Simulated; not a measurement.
**Ti2Cd: stress in a strained cell**

Ti2Cd is deformed so: equal xx and yy strain of +1 %. What stress and forces result, by LAPW, PAW and all-electron datasets made for the crystal?

Computed with an electronic-structure code (DFT LDA, scalar-relativistic, unless a step's input says otherwise).

## Step 1: The structure to begin with

The structure is tetragonal, space group I4/mmm (No. 139). Conventional cell: a = 2.865 Å, b = 2.865 Å, c = 13.420 Å, α = 90.00°, β = 90.00°, γ = 90.00°. Around Ti (site symmetry 4mm) lie 8 Ti at 2.84 to 2.87 Å and 4 Cd at 3.11 Å. Cd (site symmetry 4/mmm) is surrounded by 4 Cd at 2.87 Å and 8 Ti at 3.11 Å.

Coordinates:

```
CELL_PARAMETERS angstrom
-1.43250 1.43250 6.71000
1.43250 -1.43250 6.71000
1.43250 1.43250 -6.71000
ATOMIC_POSITIONS crystal
Ti 0.32400 0.32400 0.00000
Ti 0.67600 0.67600 0.00000
Cd 0.00000 0.00000 0.00000
```

Atoms are numbered in the order of the input: Ti1, Ti2, Cd3.

## Step 2: After the deformation

Space group I4/mmm before, I4/mmm after.

## Step 3: Full-potential LAPW

input.yaml reads:

```yaml
crystal:
  lattice:
    - [-1.446825, 1.446825, 6.71]
    - [1.446825, -1.446825, 6.71]
    - [1.446825, 1.446825, -6.71]
  atoms:
    - { symbol: Ti, position: [0.324, 0.324, 0.0] }
    - { symbol: Ti, position: [0.676, 0.676, 0.0] }
    - { symbol: Cd, position: [0.0, 0.0, 0.0] }
kpoints:
  mp_grid: { grid: [16, 16, 16] }
  band_path:
    path:
      - [0.0, 0.0, 0.0]
      - [0.0, 0.0, 0.5]
      - [0.25, 0.25, 0.25]
      - [0.0, 0.5, 0.0]
      - [0.0, 0.0, 0.0]
      - [0.5, 0.5, -0.5]
      - [0.2616232339, 0.7383767661, -0.2616232339]
      - [-0.2616232339, 0.2616232339, 0.2616232339]
      - [0.0, 0.0, 0.0]
    npoints: 5
scf:
  occupations: { method: fermi_dirac, width: 0.08 }
hamiltonian:
  xc: lda
  pseudopotentials: { kind: all_electron, lapw: { basis_error: 0.001 } }
output:
  forces: true
  stress: true
  eigenvalues: true
```

Started as:

```
$ dft run input.yaml --threads 1 --pin off --max-ram 4096MiB --backend cpu --events-out ev --progress --plain --runs-dir out
```

The log of the run, shortened:

```text
LAPW: plane waves up to 7.932 Å⁻¹, error target 1.0e-3 eV per atom; small_component_spin mean_spin; Ti in spheres of 1.426 Å, 12 of its electrons in bands, Dirac shells []; Cd in spheres of 1.447 Å, 20 of its electrons in bands, Dirac shells []
[...]
Pseudopotentials: kind: all_electron
Pseudopotential: Ti, LAPW, valence charge 12, Koelling and Harmon's equation, gaussian nucleus
Pseudopotential: Cd, LAPW, valence charge 20, Koelling and Harmon's equation, gaussian nucleus
Functional definition: SPW92
[...]
Crystal: 3 atoms, lattice volume = 56.184 Å³
Basis set: ecut = 239.68542864585288 eV, 485 PW (Γ), FFT grids on a1+a3, a2+a3, a3, exchange–correlation at level 2
Bands: 27, of which v1, the nominal top of the filled ones, is band 22 counted from 1 (21 counted from 0)
Symmetry: 16 space group operations
Space group: I4/mmm (ITA 139), of the structure as read, at distance tolerance 3.8e-5 Å
k-points: 349 of 4096
[...]
SCF iter   1: F=—  HF=-198469.503648 eV  |F-HF|=—  |Δ(HF+E_count)|=         —  Δρ=4.62e-2  dr2=1.06e1  ethr=2.40e-2  ⟨swp⟩=2.0  Hψ=63365  notcnv=0
[...]
the basis was enlarged: its passes take 105.5 KiB over the memory plan, 1 of 1 planned eigensolver slots
[...]
SCF iter  11: F=-198467.352723 eV  HF=-198467.352723 eV  |F-HF|=4.92e-8  |Δ(HF+E_count)|=   2.23e-8  Δρ=4.07e-6  dr2=3.38e-8  ethr=4.07e-10  ⟨swp⟩=2.4  Hψ=29209  notcnv=0
[...]
NSCF: frozen V_eff on 41 k-points
SCF converged after 11 iterations
Free energy (F): -198467.352723 eV
[...]
E sigma→0 (E₀):  -198467.327521 eV
Entropy (-TS):   -0.050404 eV (-16.801 meV/atom)
Fermi energy:    14.111171 eV
[...]
--- Forces (eV/Å), atoms counted from 1 ---
  atom   1  Ti    -0.00000000     0.00000000    -0.27720399
  atom   2  Ti     0.00000000    -0.00000000     0.27720399
  atom   3  Cd     0.00000000     0.00000000    -0.00000000
[...]
--- Stress (GPa, compression-positive) ---
       -9.929226       0.000000       0.000000
        0.000000      -9.929226      -0.000000
        0.000000      -0.000000      -9.187422
  P = ⅓ Tr σ = -9.6820 GPa (-96.820 kbar)
--- Band table (eV; the first three rows and the last of 349) ---
  k-point 0: bands = ["-88.2577", "-49.3795", "-49.3795", "-49.3547", "-42.1884", "-42.0844", "-18.8656", "-18.5764", "-18.5764", "-18.5042", "-18.4301", "-18.4301", "4.6106", "5.0007", "5.9384", "5.9384", "6.2153", "6.6197", "10.6204", "10.9767", "12.7222", "13.4967", "14.1420", [...]
[...]
```

Wall time 2 min (1 thread of Arm Neoverse V2, shared host); peak memory 1.3 GiB.

Read from it: pressure -9.68 GPa; no gap; largest force 0.277 eV/Å.

## Step 4: PAW on the default files

input.yaml reads:

```yaml
crystal:
  lattice:
    - [-1.446825, 1.446825, 6.71]
    - [1.446825, -1.446825, 6.71]
    - [1.446825, 1.446825, -6.71]
  atoms:
    - { symbol: Ti, position: [0.324, 0.324, 0.0] }
    - { symbol: Ti, position: [0.676, 0.676, 0.0] }
    - { symbol: Cd, position: [0.0, 0.0, 0.0] }
kpoints:
  mp_grid: { grid: [16, 16, 16] }
scf:
  occupations: { method: fermi_dirac, width: 0.08 }
hamiltonian:
  xc: lda
  pseudopotentials: { kind: paw }
output:
  forces: true
  stress: true
  eigenvalues: true
  efg: { contact_densities: true }
```

Started as:

```
$ dft run input.yaml --threads 1 --pin off --max-ram 4096MiB --backend cpu --events-out ev --progress --plain --runs-dir out
```

The log of the run, shortened:

```text
[...]
Cd: output.efg is read without spin–orbit coupling, which moves field gradients at and beside such atoms by some per cent and up to a factor of two; PAW files take it under magnetization.noncollinear and magnetization.spin_orbit
[...]
Pseudopotentials: kind: paw
Pseudopotential: Ti, paw, valence charge 12, recommended cutoff 420 eV (normal)
Pseudopotential: Cd, paw, valence charge 20, recommended cutoff 420 eV (normal)
[... 1 set-up line as earlier in the session ...]
[...]
Crystal: 3 atoms, lattice volume = 56.184 Å³
Basis set: ecut = 420 eV, 1099 PW (Γ), FFT grids on a1+a3, a2+a3, a3
Bands: 27, of which v1, the nominal top of the filled ones, is band 22 counted from 1 (21 counted from 0)
[... 2 set-up lines as earlier in the session ...]
k-points: 349 of 4096
[...]
  atom   2  Ti     0.00000000    -0.00000000     0.27837334
  atom   3  Cd     0.00000000    -0.00000000    -0.00000000
[...]
--- Stress (GPa, compression-positive) ---
       -9.931136       0.000000       0.000000
        0.000000      -9.931136      -0.000000
        0.000000       0.000000      -9.189634
  P = ⅓ Tr σ = -9.6840 GPa (-96.840 kbar)
--- PAW observables at the nuclei: V_zz in 10²¹ V/m², potentials from the cell's mean, atoms counted from 1 ---
  atom   1  Ti V_zz =    -0.174456   η = 0.0000   by run symmetry: allowed
            electrostatic potential = -2531.471877 V   contact ρ = 56424.060030 e/Å³
  atom   2  Ti V_zz =    -0.174456   η = 0.0000   by run symmetry: allowed
            electrostatic potential = -2531.471877 V   contact ρ = 56424.060030 e/Å³
  atom   3  Cd V_zz =    -9.323715   η = 0.0000   by run symmetry: allowed
            electrostatic potential = -7709.149369 V   contact ρ = 1031767.053447 e/Å³
--- Band table (eV; the first three rows and the last of 349) ---
[... band rows left out ...]
[...]
```

Wall time 19 s (1 thread of Arm Neoverse V2, shared host); peak memory 0.66 GiB.

Read from it: pressure -9.68 GPa; no gap; largest force 0.278 eV/Å; Vzz Ti1 -0.17 (η = 0.00), Cd3 -9.32 (η = 0.00) (10²¹ V/m²).

## Step 5: All-electron PAW on datasets made for the crystal

input.yaml, as its differences from that of step 4:

```diff
@@ -15,3 +15,3 @@
   xc: lda
-  pseudopotentials: { kind: paw }
+  pseudopotentials: { kind: all_electron, datasets: crystal }
 output:
```

Started as:

```
$ dft run input.yaml --threads 1 --pin off --max-ram 4096MiB --backend cpu --events-out ev --progress --plain --runs-dir out
```

The log of the run:

```text
basis.fft_grid_basis auto: the FFT boxes are laid along the combinations [[1, 0, 1], [0, 1, 1], [0, 0, 1]] of the cell's own vectors, 2.894, 2.894 and 7.015 Å long. The dense box has 16×16×40 points. Along the cell's own vectors, as sized, it would have 40×40×40, 6.25 times as many. Of the 16 symmetry operations that the crystal satisfies within crystal.symmetry.tolerance (time reversal apart; of a slab, those that keep its plane) the dense box along the cell's own vectors carries 16, and the one as laid loses 12 of those. basis.fft_grid_basis: typed keeps the cell's own vectors: state it where this run's energies or levels are differenced outside the engine with another run's, or held beside a run that keeps those vectors.
hamiltonian.pseudopotentials.datasets: crystal makes datasets for this crystal and solves the spheres of its atoms anew in each pass: cutoff 260.0 eV, the density's 1040.0 eV; for an error of 0.50 meV an atom under PBE, 1.5 meV for the cell; an energy difference from a run of another recipe may be off by several times the error for the cell, under r2SCAN by more, where some 0.1 meV an atom stays at smaller errors; Ti in spheres of 1.376 Å, 4 of its electrons in bands, 8 on its site; Cd in spheres of 1.376 Å, 12 of its electrons in bands; only band paths and densities of states list, in semicore columns, the levels of the semicore shells that are solved separately: 3s of Ti, 3p of Ti
band count auto-derived: 19 (N_el = 20.0; filled up to band 10; 14 by the electrons, moments and atoms)
Cd: output.efg is read without spin–orbit coupling, which moves field gradients at and beside such atoms by some per cent and up to a factor of two; PAW files take it under magnetization.noncollinear and magnetization.spin_orbit
Engine: dft
[... 1 set-up line as earlier in the session ...]
Pseudopotential: Ti, paw, valence charge 12, recommended cutoff 260 eV (normal), Koelling and Harmon's equation, gaussian nucleus
Pseudopotential: Cd, paw, valence charge 12, recommended cutoff 260 eV (normal), Koelling and Harmon's equation, gaussian nucleus
[... 1 set-up line as earlier in the session ...]
  exchange = slater_x
  correlation = pw_c
Crystal: 3 atoms, lattice volume = 56.184 Å³
Basis set: ecut = 260 eV, 533 PW (Γ), FFT grids on a1+a3, a2+a3, a3
Bands: 19, of which v1, the nominal top of the filled ones, is band 10 counted from 1 (9 counted from 0)
[... 2 set-up lines as earlier in the session ...]
k-points: 349 of 4096
Non-local potential: Ti, projectors of the file, l = 0: 1, l = 1: 1, l = 2: 2
Non-local potential: Cd, projectors of the file, l = 0: 1, l = 1: 1, l = 2: 2
PAW form: soft (Blöchl's): semilocal exchange-correlation on the pseudo side does not see the compensation charge
PAW one-centre angular grid: Ti, 590 points (default); XC on its mesh's 1951 points in the sphere
PAW one-centre angular grid: Cd, 590 points (default); XC on its mesh's 1869 points in the sphere
Initial density: superposition of atomic densities (neutral atoms: chi_scale 0, normalization atom)
Initial wavefunctions: pseudopotential atomic-orbital guess
Functional: x = slater, c = lda
iter 1 solved again at ethr=5.92e-2 eV; its pass at ethr=1.00e-1 eV (dr2=1.18e1 eV) is discarded
SCF iter   1: F=—  HF=-198469.725404 eV  |F-HF|=—  |Δ(HF+E_count)|=         —  Δρ=6.26e-2  dr2=1.16e1  ethr=5.92e-2  ⟨swp⟩=2.0  Hψ=37055  notcnv=0
preconditioner: auto → Kerker (q_TF=auto, 2.297 Å⁻¹)  [metal: Δε(μ)=0.003 eV  Ē_g=6.412 eV  σ=0.080 eV  W_gap=0.01  n_scr=12 (ndim 8)  ℏωp=22.2 eV  f_vac=0.000  D(μ)=2.95/eV (n_scr^D=26)]
SCF iter   2: F=—  HF=-198468.172480 eV  |F-HF|=—  |Δ(HF+E_count)|=    1.55e0  Δρ=3.38e-2  dr2=4.00e0  ethr=5.82e-2  ⟨swp⟩=2.0  Hψ=13263  notcnv=0  defer=1
iter 3 solved again at ethr=1.36e-3 eV; its pass at ethr=2.00e-2 eV (dr2=2.73e-1 eV) is discarded
SCF iter   3: F=—  HF=-198467.404137 eV  |F-HF|=—  |Δ(HF+E_count)|=   7.68e-1  Δρ=9.06e-3  dr2=2.61e-1  ethr=1.36e-3  ⟨swp⟩=2.7  Hψ=31402  notcnv=0  defer=4
SCF iter   4: F=—  HF=-198467.350569 eV  |F-HF|=—  |Δ(HF+E_count)|=   5.36e-2  Δρ=3.63e-3  dr2=8.68e-3  ethr=1.30e-3  ⟨swp⟩=3.0  Hψ=13856  notcnv=0  defer=28
SCF iter   5: F=—  HF=-198467.351794 eV  |F-HF|=—  |Δ(HF+E_count)|=   1.22e-3  Δρ=1.43e-3  dr2=1.56e-3  ethr=4.34e-5  ⟨swp⟩=3.0  Hψ=13873  notcnv=0  defer=1
SCF iter   6: F=—  HF=-198467.352927 eV  |F-HF|=—  |Δ(HF+E_count)|=   1.13e-3  Δρ=5.05e-4  dr2=1.63e-4  ethr=7.81e-6  ⟨swp⟩=2.8  Hψ=15142  notcnv=0  defer=2
SCF iter   7: F=—  HF=-198467.352931 eV  |F-HF|=—  |Δ(HF+E_count)|=   4.27e-6  Δρ=1.66e-4  dr2=1.53e-5  ethr=8.14e-7  ⟨swp⟩=3.0  Hψ=12838  notcnv=0  defer=2
SCF iter   8: F=—  HF=-198467.352936 eV  |F-HF|=—  |Δ(HF+E_count)|=   4.80e-6  Δρ=7.40e-5  dr2=4.38e-6  ethr=7.67e-8  ⟨swp⟩=2.9  Hψ=10926  notcnv=0  defer=2
SCF iter   9: F=—  HF=-198467.352935 eV  |F-HF|=—  |Δ(HF+E_count)|=   8.32e-7  Δρ=1.46e-5  dr2=1.77e-7  ethr=2.19e-8  ⟨swp⟩=2.8  Hψ=10893  notcnv=0  defer=2
SCF iter  10: F=-198467.352935 eV  HF=-198467.352935 eV  |F-HF|=4.39e-8  |Δ(HF+E_count)|=   3.55e-8  Δρ=7.66e-6  dr2=4.46e-8  ethr=8.83e-10  ⟨swp⟩=3.5  Hψ=14287  notcnv=0  defer=1
SCF 1 converged in 10 iterations: F = -198467.352937 eV  dr2 = 4.46e-8
  Residual-converged pass: ⟨swp⟩=3.5  Hψ=13694  notcnv=0  max |occ|·‖R‖ = 6.4e-6 eV (tolerance 6.5e-6 eV)  dr2=4.53e-8  dr2_onsite=1.93e-8  max |Δocc| = 4.9e-9
SCF converged after 10 iterations
Free energy (F): -198467.352937 eV
Harris-Foulkes:  -198467.352937 eV  (|F-HF|=4.39e-8)
Internal energy: -198467.302537 eV  (E = F + TS)
E sigma→0 (E₀):  -198467.327737 eV
Entropy (-TS):   -0.050400 eV (-16.800 meV/atom)
Past the cutoff: the bands carry plane waves up to 1.75 times it, of which those up to 1.5 times it add -0.000252 eV an atom, each by itself; the spheres take 0.000273 eV an atom off the energy for waves past 1.75 times it
By the cutoff:   a pressure is off by up to 0.007 GPa (1.2 times the spheres' own share and the shells' term, over an atom's volume, and 0.004 GPa: a bound that held against runs at twice the plane waves)
Past the cutoffs: a stress includes 0.0011 GPa for waves and charges beyond them, in addition to the slope of what the spheres take
In the spheres:  the bands' charges fall short by 3.4e-7 e at most (sound up to 1e-3), those of shells solved beside the bands by 2.0e-6 e (sound up to 5e-4)
Fermi energy:    14.111282 eV
--- Per-component energies (eV) ---
  The terms above E_closure are by the made datasets' own strengths, without shells solved beside the bands.
--- Forces (eV/Å), atoms counted from 1 ---
  atom   1  Ti    -0.00000000     0.00000000    -0.27679312
  atom   2  Ti     0.00000000     0.00000000     0.27679312
  atom   3  Cd     0.00000000    -0.00000000     0.00000000
  max |Σ_I F_I| component: 6.94e-18 eV/Å
--- Stress (GPa, compression-positive) ---
       -9.927712       0.000000       0.000000
        0.000000      -9.927712       0.000000
        0.000000      -0.000000      -9.187210
  P = ⅓ Tr σ = -9.6809 GPa (-96.809 kbar)
  It holds what live shells' own plane waves past their cutoff add
--- PAW observables at the nuclei: V_zz in 10²¹ V/m², potentials from the cell's mean, atoms counted from 1 ---
  atom   1  Ti V_zz =    -0.169730   η = 0.0000   by run symmetry: allowed
            electrostatic potential = -2528.434735 V   contact ρ = 56470.579884 e/Å³
  atom   2  Ti V_zz =    -0.169730   η = 0.0000   by run symmetry: allowed
            electrostatic potential = -2528.434735 V   contact ρ = 56470.579884 e/Å³
  atom   3  Cd V_zz =    -9.615655   η = 0.0000   by run symmetry: allowed
            electrostatic potential = -7705.087734 V   contact ρ = 1031723.407452 e/Å³
--- Band table (eV; the first three rows and the last of 349) ---
  k-point 0: bands = ["4.6108", "5.0001", "5.9380", "5.9380", "6.2154", "6.6196", "10.6203", "10.9768", "12.7224", "13.4968", "14.1422", "15.4324", "15.4324", "15.9862", "16.6289", "16.8221", "16.8221"]
  k-point 1: bands = ["4.6685", "5.0618", "5.8954", "5.9124", "6.1729", "6.7559", "10.7773", "11.0828", "12.7996", "13.5488", "14.1991", "15.3542", "15.5368", "15.8005", "16.4260", "16.7950", "17.0747"]
  k-point 2: bands = ["4.8388", "5.2178", "5.7852", "5.8397", "6.0405", "7.1849", "11.2206", "11.3884", "13.0192", "13.6945", "14.3587", "15.1532", "15.4643", "15.7594", "16.0830", "16.7209", "16.9668"]
  k-point 348: bands = ["4.6104", "4.9968", "5.9383", "5.9383", "6.2154", "7.0081", "8.8866", "12.1753", "12.7446", "14.1130", "14.3296", "15.3438", "15.3438", "16.0910", "16.6256", "16.9832", "16.9832"]
```

It took 49 s on 1 thread of Arm Neoverse V2, shared host; peak memory 1.2 GiB.

This run gives: pressure -9.68 GPa; no gap; largest force 0.277 eV/Å; Vzz Ti1 -0.17 (η = 0.00), Cd3 -9.62 (η = 0.00) (10²¹ V/m²).

## Step 6: Stress and forces compared

Stress (GPa, compression positive):

| method | xx | yy | zz | yz | xz | xy |
| --- | --- | --- | --- | --- | --- | --- |
| LAPW | -9.93 | -9.93 | -9.19 | 0.00 | 0.00 | 0.00 |
| PAW | -9.93 | -9.93 | -9.19 | 0.00 | 0.00 | 0.00 |
| crystal datasets | -9.93 | -9.93 | -9.19 | 0.00 | 0.00 | 0.00 |

Forces (eV/Å):

| atom | LAPW x | LAPW y | LAPW z | PAW x | PAW y | PAW z | crystal datasets x | crystal datasets y | crystal datasets z |
| --- | --- | --- | --- | --- | --- | --- | --- | --- | --- |
| Ti1 | 0.000 | 0.000 | -0.277 | 0.000 | 0.000 | -0.278 | 0.000 | 0.000 | -0.277 |
| Ti2 | 0.000 | 0.000 | 0.277 | 0.000 | 0.000 | 0.278 | 0.000 | 0.000 | 0.277 |
| Cd3 | 0.000 | 0.000 | 0.000 | 0.000 | 0.000 | 0.000 | 0.000 | 0.000 | 0.000 |

| method | pressure (GPa) | largest force (eV/Å) | Vzz Ti1 (10²¹ V/m²) | Vzz Cd3 (10²¹ V/m²) | SCF cycles, by the record's count |
| --- | --- | --- | --- | --- | --- |
| LAPW | -9.68 | 0.277 | – | – | 11 |
| PAW | -9.68 | 0.278 | -0.17 | -9.32 | 7 |
| crystal datasets | -9.68 | 0.277 | -0.17 | -9.62 | 10 |

## Step 7: Summary of results

| quantity | value |
| --- | --- |
| pressure | LAPW -9.68, PAW -9.68, crystal datasets -9.68 GPa |
| largest shear or deviatoric stress (LAPW) | 0.49 GPa |

The largest part of the stress beyond the pressure is 0.49 GPa in size, in the zz component; the atoms are carried along and not relaxed. No run of the undeformed cell stands beside it, so pressure and stress hold what the given cell had before the change, as far as its symmetry allows. PAW: stress within 0.01 GPa of LAPW, forces within 2 meV/Å. Crystal datasets: stress within 0.01 GPa of LAPW, forces within 1 meV/Å.
